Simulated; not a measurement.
# Mg⁺ in [Ne] 3s1: an all-electron calculation

What are the levels of the magnesium ion Mg+, how large are its shells, and how does its energy divide?

Program: a radial shooting solver on a logarithmic mesh, Libxc functionals. Level of theory: Dirac Kohn-Sham, LDA (Slater exchange, Perdew-Wang correlation), spin-unpolarised, spherical densities, finite nucleus. These are calculated values, not measurements, unless marked.

**1. The atom as given**

```
element            : magnesium (Z = 12)
charge             : +1
electrons          : 11
configuration      : [Ne] 3s1
nuclear rms radius : 3.057 fm
```

Outer shells as boxes (Hund's rule):

Mg⁺
```
[Ne] core
3s [↑ ]
```

**2. The run**

Settings of this run:

```text
Z 12
configuration [Ne] 3s1
relativity Dirac
functional lda,pw
spin unpolarised
j_filling average
nucleus finite rms 3.057 fm
c 137.035999084
```

Launch:

```bash
$ python run_ks.py task.json out
```

The same process makes all the runs of this session.

Q: Predict the outcome of this run.

The runs gave:

```
                        quantity                   value
                    total energy      -199.15979 hartree
exchange-correlation share of it                  7.68 %
                            −T/E                  1.0003
          highest occupied level       3s1/2, -11.521 eV
    most extended occupied level  3s1/2, <r> = 2.78 bohr
 radius at density 0.001 e/bohr³               3.80 bohr
    maxima of the radial density                       2
         ionisation energy, NIST        15.035 (exp.) eV
```

What this shows: The radial density shows 2 maxima for 3 occupied principal shells; where shells overlap, one shows as a shoulder or not at all. Minus the highest eigenvalue, 11.521 eV, is 77 % of the tabulated ionisation energy (15.035 eV); the potential of a semilocal functional falls off too fast, so its top eigenvalue is too shallow. Spin polarisation and multiplet splitting are left out.

**Sources of the measured values.**

From NIST: ionisation energy of Mg⁺ 15.0353 eV.

Run time: the run behind this took 0.07 s on one thread of Arm Neoverse N1. The host was shared, so the time is rough.
